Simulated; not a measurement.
# Au, relaxed

Wanted: the geometry at rest of Au (a structure type of another compound, with these elements put in), relaxing cell and atoms, and its electronic structure there.

All numbers below are computed with an electronic-structure code (DFT, PBE, no spin polarisation, plane waves, PAW).

### Step 1. The system as given

The structure is cubic, space group Fm-3m (No. 225). The conventional cell has a = 4.297 Å, b = 4.297 Å, c = 4.297 Å, α = 90.00°, β = 90.00°, γ = 90.00°. Au (site symmetry m-3m) has 12 Au at 3.04 Å as nearest neighbours.

In its conventional cell, by symmetry (the run takes the cell typed in the input):

```cif
data_structure
_symmetry_space_group_name_H-M 'Fm-3m'
_symmetry_Int_Tables_number 225
_cell_length_a 4.2968
_cell_length_b 4.2968
_cell_length_c 4.2968
_cell_angle_alpha 90.000
_cell_angle_beta 90.000
_cell_angle_gamma 90.000
_cell_volume 79.33
loop_
_atom_site_label
_atom_site_type_symbol
_atom_site_symmetry_multiplicity
_atom_site_Wyckoff_symbol
_atom_site_fract_x
_atom_site_fract_y
_atom_site_fract_z
_atom_site_occupancy
Au1 Au 4 a 0.00000 0.00000 0.00000 1
```

It starts from an earlier solution of the starting cell (checkpoint.read).

### Step 2. The walk to rest

The input, input.yaml:

```yaml
crystal:
  lattice:
    - [0.0, 2.148416, 2.148416]
    - [2.148416, 0.0, 2.148416]
    - [2.148416, 2.148416, 0.0]
  atoms:
    - { symbol: Au, position: [0.0, 0.0, 0.0] }
  symmetry: { tolerance: 0.0003 }
kpoints:
  mp_grid: { grid: [13, 13, 13], shift: [0, 0, 0] }
magnetization:
  spin_polarized: false
scf:
  occupations: { method: fermi_dirac }
  lower_state_search: "off"
hamiltonian:
  pseudopotentials: { kind: paw }
  xc: pbe
basis:
  ecutwfc: 420
  fft_grid_basis: typed
relax:
  max_steps: 40
  cell: { p_target: 0.0 }
  f_tol: 0.03
output:
  forces: true
  stress: true
  eigenvalues: true
  bader: true
  populations: true
  elf: true
  write_potential: true
  volumetric_format: npy
  dos:
    e_range: [-12, 8]
    de: 0.05
    projected: { site_lists: { Au: [Au] } }
  write_density: true
checkpoint:
  read: saved_state
```

On the command line:

```
$ dft run input.yaml --threads 2 --pin off --max-ram 2560MiB --backend cpu --events-out ev --progress --plain --runs-dir out
```

Before running it: what results should come out? Wanted: moves; energy gained; largest move; cell; volume; pressure at the end; character.

**Answer**, as computed:

| quantity | value |
| --- | --- |
| moves | 4 |
| energy gained | 67.9 meV/atom |
| largest move | 0.00 Å |
| space group (0.01 Å), before / after | Fm-3m / Fm-3m |
| cell | a = 2.939 Å, b = 2.939 Å, c = 2.939 Å, α = 60.00°, β = 60.00°, γ = 60.00° |
| volume | 17.95 Å³/atom (-9.5 %) |
| pressure at the end | 0.00 GPa |
| character | metal |
| density of states, mean within 0.25 eV of the Fermi level | 0.3 per eV per cell |

In words: The volume shrank by 9.5 %, and the atoms end where they began within the cell; the energy fell by 67.9 meV per atom. The cell is metallic; within 0.25 eV of the Fermi level the density of states averages 0.3 per eV per cell.

Against the measured lattice constant a of Au, 4.078 Å (298 K; quoted in “Mechanisms for carbon adsorption on Au(110)-(2*1): A work function analysis”, 2018, arxiv:1805.06931), the calculated 4.157 Å is off by +1.9 %. The calculation has no thermal expansion or zero-point motion, which count for tenths of a per cent.

**Sources of the measured values.**

From “Mechanisms for carbon adsorption on Au(110)-(2*1): A work function analysis”, 2018, arxiv:1805.06931, for a bulk crystal of Au at 298 K: lattice constant a 4.078 Å.

Timing: the run behind this took 7.9 s of wall time on 2 threads (processor not recorded). The program was a development build.
